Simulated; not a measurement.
# IrPd3: energies, forces and stress near the listed structure

Aim: see how energy, forces, stress and gap of IrPd3 answer to distortions that keep the symmetry. Nothing is relaxed unless a step says so.

Method: DFT PBEsol, scalar-relativistic, plane waves, PAW.

### Step 1. Starting point

It takes space group I4/mmm (No. 139, tetragonal). The conventional cell has a = 3.939 Å, b = 3.939 Å, c = 7.786 Å, α = 90.00°, β = 90.00°, γ = 90.00°. Pd (site symmetry -4m2) is surrounded by 8 Pd at 2.77 to 2.79 Å and 4 Ir at 2.77 Å. Pd (site symmetry 4/mmm) is surrounded by 8 Pd at 2.77 Å and 4 Ir at 2.79 Å. Ir (site symmetry 4/mmm) has 12 Pd at 2.77 to 2.79 Å as nearest neighbours.

As a file:

```xyz
4
Lattice="-1.9695 1.9695 3.8929 1.9695 -1.9695 3.8929 1.9695 1.9695 -3.8929" Properties=species:S:1:pos:R:3 pbc="T T T"
Pd    0.0000    1.9695    1.9464
Pd    1.9695    0.0000    1.9464
Pd    0.0000    0.0000    3.8929
Ir    0.0000    0.0000    0.0000
```

The structure comes from the Materials Project (structure only).

### Step 2. A change within the space group

Against the listed cell: strain xx, yy, zz, yz, xz, xy = +4.4, +4.4, +1.4, +0.0, +0.0, +0.0 %.

Input file input.yaml:

```yaml
crystal:
  lattice:
    - [-2.0570844089, 2.0570844089, 3.9492573965]
    - [2.0570844089, -2.0570844089, 3.9492573965]
    - [2.0570844089, 2.0570844089, -3.9492573965]
  atoms:
    - { symbol: Pd, position: [0.75, 0.25, 0.5] }
    - { symbol: Pd, position: [0.25, 0.75, 0.5] }
    - { symbol: Pd, position: [0.5, 0.5, 0.0] }
    - { symbol: Ir, position: [0.0, 0.0, 0.0] }
basis:
  ecutwfc: 420
kpoints:
  mp_grid: { grid: [16, 16, 16] }
hamiltonian:
  xc: pbesol
scf:
  occupations: { method: gaussian, width: 0.1 }
output:
  forces: true
  stress: true
  eigenvalues: true
```

On the command line:

```
$ dft run input.yaml --threads 1 --pin off --max-ram 1331MiB --backend cpu --events-out ev --progress --plain --runs-dir out
```

Standard output, shortened:

```text
Warning: RAYON_NUM_THREADS=1 ignored (pool sized by the plan → 1); use --threads N
[...]
Pseudopotentials: kind: paw
Pseudopotential: Pd, paw, valence charge 18, recommended cutoff 420 eV (normal), Pd.paw
Pseudopotential: Ir, paw, valence charge 17, recommended cutoff 420 eV (normal), Ir.paw
Functional definition: PBEsol
[...]
Crystal: 4 atoms, lattice volume = 66.847 Å³
Basis set: ecut = 420 eV, 1313 PW (Γ), exchange–correlation on 72×72×72 points (8 copies of the dense FFT grid, shifted against one another)
Bands: 43, of which v1, the nominal top of the filled ones, is band 36 counted from 1 (35 counted from 0)
Symmetry: 16 space group operations
Space group: I4/mmm (ITA 139), of the structure as read, at distance tolerance 4.1e-5 Å
k-points: 349 of 4096
[...]
SCF iter   1: F=—  HF=-32517.632855 eV  |F-HF|=—  |Δ(HF+E_count)|=         —  Δρ=1.40e-2  dr2=9.53e-2  ethr=1.77e-3  ⟨swp⟩=5.4  Hψ=54637  notcnv=0  defer=148
[...]
SCF iter   7: F=-32517.606595 eV  HF=-32517.606595 eV  |F-HF|=4.01e-9  |Δ(HF+E_count)|=  7.28e-12  Δρ=4.18e-6  dr2=1.17e-8  ethr=1.41e-10  ⟨swp⟩=7.4  Hψ=48964  notcnv=0
[...]
SCF converged after 7 iterations
Free energy (F): -32517.606595 eV
[...]
E sigma→0 (E₀):  -32517.586353 eV
Entropy (-TS):   -0.040484 eV (-10.121 meV/atom)
Fermi energy:    17.651247 eV
[...]
--- Forces (eV/Å), atoms counted from 1 ---
  atom   1  Pd     0.00000000     0.00000000     0.00000000
  atom   2  Pd     0.00000000     0.00000000     0.00000000
  atom   3  Pd     0.00000000     0.00000000     0.00000000
  atom   4  Ir     0.00000000     0.00000000    -0.00000000
[...]
--- Stress (GPa, compression-positive) ---
      -25.751764       0.000000       0.000000
        0.000000     -25.751764       0.000000
        0.000000      -0.000000     -23.884896
  P = ⅓ Tr σ = -25.1295 GPa (-251.295 kbar)
--- Band table (eV; the first three rows and the last of 349) ---
[...]
```

It took 73 s on 1 thread of an x86-64 CPU, shared host; peak memory 0.88 GiB.

### Step 3. A change within the space group

The change: strain xx, yy, zz, yz, xz, xy = -4.7, -4.7, +4.3, +0.0, +0.0, +0.0 %.

input.yaml: that of step 2 with these lines changed.

```diff
@@ -2,5 +2,5 @@
   lattice:
-    - [-2.0570844089, 2.0570844089, 3.9492573965]
-    - [2.0570844089, -2.0570844089, 3.9492573965]
-    - [2.0570844089, 2.0570844089, -3.9492573965]
+    - [-1.8763467894, 1.8763467894, 4.059152552]
+    - [1.8763467894, -1.8763467894, 4.059152552]
+    - [1.8763467894, 1.8763467894, -4.059152552]
   atoms:
@@ -22 +22,5 @@
   eigenvalues: true
+  write_density: true
+  write_potential: true
+  elf: true
+  volumetric_format: npy
```

On the command line:

```
$ dft run input.yaml --threads 1 --pin off --max-ram 1331MiB --backend cpu --events-out ev --progress --plain --runs-dir out
```

Standard output, shortened:

```text
Warning: RAYON_NUM_THREADS=1 ignored (pool sized by the plan → 1); use --threads N
[...]
Pseudopotentials: kind: paw
Pseudopotential: Pd, paw, valence charge 18, recommended cutoff 420 eV (normal), Pd.paw
Pseudopotential: Ir, paw, valence charge 17, recommended cutoff 420 eV (normal), Ir.paw
Functional definition: PBEsol
[...]
Crystal: 4 atoms, lattice volume = 57.164 Å³
Basis set: ecut = 420 eV, 1089 PW (Γ), exchange–correlation on 72×72×72 points (8 copies of the dense FFT grid, shifted against one another)
Bands: 43, of which v1, the nominal top of the filled ones, is band 36 counted from 1 (35 counted from 0)
Symmetry: 16 space group operations
Space group: I4/mmm (ITA 139), of the structure as read, at distance tolerance 3.9e-5 Å
k-points: 349 of 4096
[...]
SCF iter   1: F=—  HF=-32518.369709 eV  |F-HF|=—  |Δ(HF+E_count)|=         —  Δρ=1.25e-2  dr2=7.09e-2  ethr=1.77e-3  ⟨swp⟩=5.6  Hψ=55419  notcnv=0  defer=106
[...]
SCF iter   6: F=-32518.351781 eV  HF=-32518.351781 eV  |F-HF|=2.49e-8  |Δ(HF+E_count)|=   1.49e-7  Δρ=1.10e-5  dr2=5.98e-8  ethr=1.41e-10  ⟨swp⟩=11.1  Hψ=95388  notcnv=0
[...]
SCF converged after 6 iterations
Free energy (F): -32518.351781 eV
[...]
E sigma→0 (E₀):  -32518.330294 eV
Entropy (-TS):   -0.042973 eV (-10.743 meV/atom)
Fermi energy:    21.841549 eV
[...]
--- Forces (eV/Å), atoms counted from 1 ---
  atom   1  Pd     0.00000000     0.00000000     0.00000000
  atom   2  Pd     0.00000000     0.00000000     0.00000000
  atom   3  Pd     0.00000000     0.00000000    -0.00000000
  atom   4  Ir    -0.00000000     0.00000000     0.00000000
[...]
--- Stress (GPa, compression-positive) ---
        6.068919       0.000000      -0.000000
        0.000000       6.068919       0.000000
        0.000000      -0.000000      -6.679585
  P = ⅓ Tr σ = 1.8194 GPa (18.194 kbar)
--- Band table (eV; the first three rows and the last of 349) ---
[...]
```

Wall time 86 s (1 thread of an x86-64 CPU, shared host); peak memory 0.78 GiB.

Axes a, b and c in the maps are those of this run's conventional cell (a, b, c = 3.753, 3.753, 8.118 Å).

Density in a lattice plane of the grid's cell (edges 3.75 and 8.12 Å, at 0.000 of the third edge), which holds Pd and Ir.

Ten even steps from '0' (0.14 e/Å³) to '9' (13.73 e/Å³):
```
541000000014
110000000001
000000100000
000025752000
000038983000
000025752000
000000100000
100000000000
752000000025
983000000038
752000000025
100000000000
000000100000
000025752000
000038983000
000025752000
000000100000
110000000001
541000000014
663000000036
```
Columns run along the first of these edges and rows up along the second, over one cell in 12 and 20 even steps from the bottom left corner. Atoms in the plane (fractional): Pd at (0.50, 0.75), Pd at (0.50, 0.25), Pd at (0.00, 0.50), Ir at (0.00, 0.00).

ELF in the same plane.

Values, 12 rows by 6 columns:
```
0.63 0.37 0.26 0.18 0.26 0.37
0.24 0.25 0.34 0.55 0.34 0.25
0.16 0.19 0.54 0.25 0.54 0.19
0.18 0.20 0.32 0.55 0.32 0.19
0.50 0.35 0.19 0.18 0.19 0.35
0.23 0.55 0.19 0.16 0.19 0.55
0.50 0.35 0.19 0.18 0.19 0.35
0.18 0.19 0.32 0.55 0.32 0.20
0.16 0.19 0.54 0.25 0.54 0.19
0.24 0.25 0.34 0.55 0.34 0.25
0.63 0.37 0.26 0.18 0.26 0.37
0.28 0.66 0.27 0.16 0.27 0.66
```
Columns run along the first of these edges and rows up along the second, over one cell in 6 and 12 even steps from the bottom left corner. Atoms in the plane (fractional): Pd at (0.50, 0.75), Pd at (0.50, 0.25), Pd at (0.00, 0.50), Ir at (0.00, 0.00).

Both are smooth fields of the valence electrons: close to the nuclei they are not physical.

### Step 4. Results

```
step                             case  energy (meV/atom)  pressure (GPa)  largest force (eV/Å)  gap on the mesh (eV)
   2  a change within the space group               +0.0           -25.1                  0.00                  0.00
   3  a change within the space group             -186.0             1.8                  0.00                  0.00
```

Energies are counted from step 2, with the smearing taken to zero. A gap of 0.00 means none on the mesh at this level.

The distorted cells of the listed formula and level show no gap on the mesh. The runs treat Ir without spin-orbit coupling.
